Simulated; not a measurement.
**Ionising tellurium step by step, Te to Te¹⁷⁺**

Wanted: the ionisation ladder of tellurium and its errors against NIST. Each value is a difference of total energies (Δ-SCF).

Method: scalar-relativistic Kohn-Sham, SCAN, spin-polarised, spherical densities, finite nucleus; open shells are filled with parallel spins first. Code: a radial shooting solver on a logarithmic mesh, Libxc functionals.

**1. The atom as given**

* element: tellurium (Z = 52)
* charges: 0 to 17
* first configuration: [Kr] 4d10 5s2 5p4
* last configuration: [Ar] 3d10 4s2 4p5

Outer shells as boxes (Hund's rule):

Te
```
[Kr] core
4d [↑↓][↑↓][↑↓][↑↓][↑↓]
5s [↑↓]
5p [↑↓][↑ ][↑ ]
```

Te¹⁷⁺
```
[Ar] core
3d [↑↓][↑↓][↑↓][↑↓][↑↓]
4s [↑↓]
4p [↑↓][↑↓][↑ ]
```

**2. Te, [Kr] 4d10 5s2 5p4**

Input:

```text
Z 52
configuration [Kr] 4d10 5s2 5p4
relativity scalar-relativistic
functional scan,scan
spin polarised
nucleus finite rms 4.7423 fm
c 137.035999084
```

**3. Te⁺, [Kr] 4d10 5s2 5p3**

Input:

```text
Z 52
configuration [Kr] 4d10 5s2 5p3
relativity scalar-relativistic
functional scan,scan
spin polarised
nucleus finite rms 4.7423 fm
c 137.035999084
```

**4. Te²⁺, [Kr] 4d10 5s2 5p2**

Input:

```text
Z 52
configuration [Kr] 4d10 5s2 5p2
relativity scalar-relativistic
functional scan,scan
spin polarised
nucleus finite rms 4.7423 fm
c 137.035999084
```

**5. Te³⁺, [Kr] 4d10 5s2 5p1**

Input:

```text
Z 52
configuration [Kr] 4d10 5s2 5p1
relativity scalar-relativistic
functional scan,scan
spin polarised
nucleus finite rms 4.7423 fm
c 137.035999084
```

**6. Te⁴⁺, [Kr] 4d10 5s2**

Input: that of step 5 with these lines changed.

```diff
@@ -1,3 +1,3 @@
 Z 52
-configuration [Kr] 4d10 5s2 5p1
+configuration [Kr] 4d10 5s2
 relativity scalar-relativistic
```

**7. Te⁵⁺, [Kr] 4d10 5s1**

Input: that of step 6 with these lines changed.

```diff
@@ -1,3 +1,3 @@
 Z 52
-configuration [Kr] 4d10 5s2
+configuration [Kr] 4d10 5s1 5p0 6s0
 relativity scalar-relativistic
```

**8. Te⁶⁺, [Kr] 4d10**

Input:

```text
Z 52
configuration [Kr] 4d10
relativity scalar-relativistic
functional scan,scan
spin polarised
nucleus finite rms 4.7423 fm
c 137.035999084
```

**9. Te⁷⁺, [Kr] 4d9**

Input: that of step 8 with these lines changed.

```diff
@@ -1,3 +1,3 @@
 Z 52
-configuration [Kr] 4d10
+configuration [Kr] 4d9 5s0 5p0
 relativity scalar-relativistic
```

**10. Te⁸⁺, [Kr] 4d8**

Input: that of step 9 with these lines changed.

```diff
@@ -1,3 +1,3 @@
 Z 52
-configuration [Kr] 4d9 5s0 5p0
+configuration [Kr] 4d8 5s0 5p0
 relativity scalar-relativistic
```

**11. Te⁹⁺, [Kr] 4d7**

Input: that of step 10 with these lines changed.

```diff
@@ -1,3 +1,3 @@
 Z 52
-configuration [Kr] 4d8 5s0 5p0
+configuration [Kr] 4d7
 relativity scalar-relativistic
```

**12. Te¹⁰⁺, [Kr] 4d6**

Input: that of step 11 with these lines changed.

```diff
@@ -1,3 +1,3 @@
 Z 52
-configuration [Kr] 4d7
+configuration [Kr] 4d6 5s0 5p0
 relativity scalar-relativistic
```

**13. Te¹¹⁺, [Kr] 4d5**

Input: that of step 12 with these lines changed.

```diff
@@ -1,3 +1,3 @@
 Z 52
-configuration [Kr] 4d6 5s0 5p0
+configuration [Kr] 4d5
 relativity scalar-relativistic
```

**14. Te¹²⁺, [Kr] 4d4**

Input: that of step 13 with these lines changed.

```diff
@@ -1,3 +1,3 @@
 Z 52
-configuration [Kr] 4d5
+configuration [Kr] 4d4
 relativity scalar-relativistic
```

**15. Te¹³⁺, [Kr] 4d3**

Input: that of step 14 with these lines changed.

```diff
@@ -1,3 +1,3 @@
 Z 52
-configuration [Kr] 4d4
+configuration [Kr] 4d3
 relativity scalar-relativistic
```

**16. Te¹⁴⁺, [Kr] 4d2**

Input: that of step 15 with these lines changed.

```diff
@@ -1,3 +1,3 @@
 Z 52
-configuration [Kr] 4d3
+configuration [Kr] 4d2
 relativity scalar-relativistic
```

**17. Te¹⁵⁺, [Kr] 4d1**

Input: that of step 16 with these lines changed.

```diff
@@ -1,3 +1,3 @@
 Z 52
-configuration [Kr] 4d2
+configuration [Kr] 4d1
 relativity scalar-relativistic
```

**18. Te¹⁶⁺, [Kr]**

Input: that of step 17 with these lines changed.

```diff
@@ -1,3 +1,3 @@
 Z 52
-configuration [Kr] 4d1
+configuration [Kr] 5s0 4d0
 relativity scalar-relativistic
```

**19. Te¹⁷⁺, [Ar] 3d10 4s2 4p5**

Input: that of step 18 with these lines changed.

```diff
@@ -1,3 +1,3 @@
 Z 52
-configuration [Kr] 5s0 4d0
+configuration [Ar] 3d10 4s2 4p5
 relativity scalar-relativistic
```

What does the calculation give? Wanted: for each run, species; configuration; Δ-SCF; −ε(HOMO); NIST; error.

**Answer**, as computed:

| species | configuration | Δ-SCF (eV) | −ε(HOMO) (eV) | NIST (eV) | error (%) |
| --- | --- | --- | --- | --- | --- |
| Te⁵⁺ | [Kr] 4d10 5s1 | 71.007 | 66.016 | 69 (theory) | +2.8 |
| Te⁶⁺ | [Kr] 4d10 | 124.95 | 114.45 | 124.2 (exp.) | +0.6 |
| Te⁷⁺ | [Kr] 4d9 | 146.54 | 135.66 | 143 (theory) | +2.5 |
| Te⁸⁺ | [Kr] 4d8 | 168.85 | 157.62 | 167 (theory) | +1.1 |
| Te⁹⁺ | [Kr] 4d7 | 191.71 | 180.23 | 191 (theory) | +0.3 |
| Te¹⁰⁺ | [Kr] 4d6 | 215.07 | 203.38 | 215 (theory) | +0.0 |
| Te¹¹⁺ | [Kr] 4d5 | 248.61 | 236.04 | 245 (theory) | +1.5 |
| Te¹²⁺ | [Kr] 4d4 | 274.29 | 261.43 | 272 (theory) | +0.8 |
| Te¹³⁺ | [Kr] 4d3 | 300.48 | 287.39 | 299 (theory) | +0.5 |
| Te¹⁴⁺ | [Kr] 4d2 | 327.23 | 313.86 | 328 (theory) | -0.2 |
| Te¹⁵⁺ | [Kr] 4d1 | 354.30 | 340.78 | 354 (theory) | +0.1 |
| Te¹⁶⁺ | [Kr] | 467.22 | 452.98 | 461 (theory) | +1.3 |

In words: Reference values: NIST Atomic Spectra Database (exp. measured, semi-emp. semi-empirical, theory a theoretical value adopted there). Per unit of the charge left behind, the cost jumps most at Te⁶⁺ ([Kr] 4d10): from 71.007 to 124.95 eV. There the highest level belongs to another shell. Minus the highest eigenvalue gives 92 to 97 % of the Δ-SCF value along the ladder. Open shells are spherical and high-spin; term and fine-structure splittings are not resolved. Spin-orbit splitting is averaged out at the scalar-relativistic level.

**Sources of the measured values.**

NIST Atomic Spectra Database reports: ionisation energy of Te⁶⁺ 124.2 ± 0.06 eV.

Time and hardware: 18 timed runs behind this (4 unconverged or failed) lasted 0.14 to 3.2 s of wall time each (median 0.16 s), on one thread (processor not recorded).
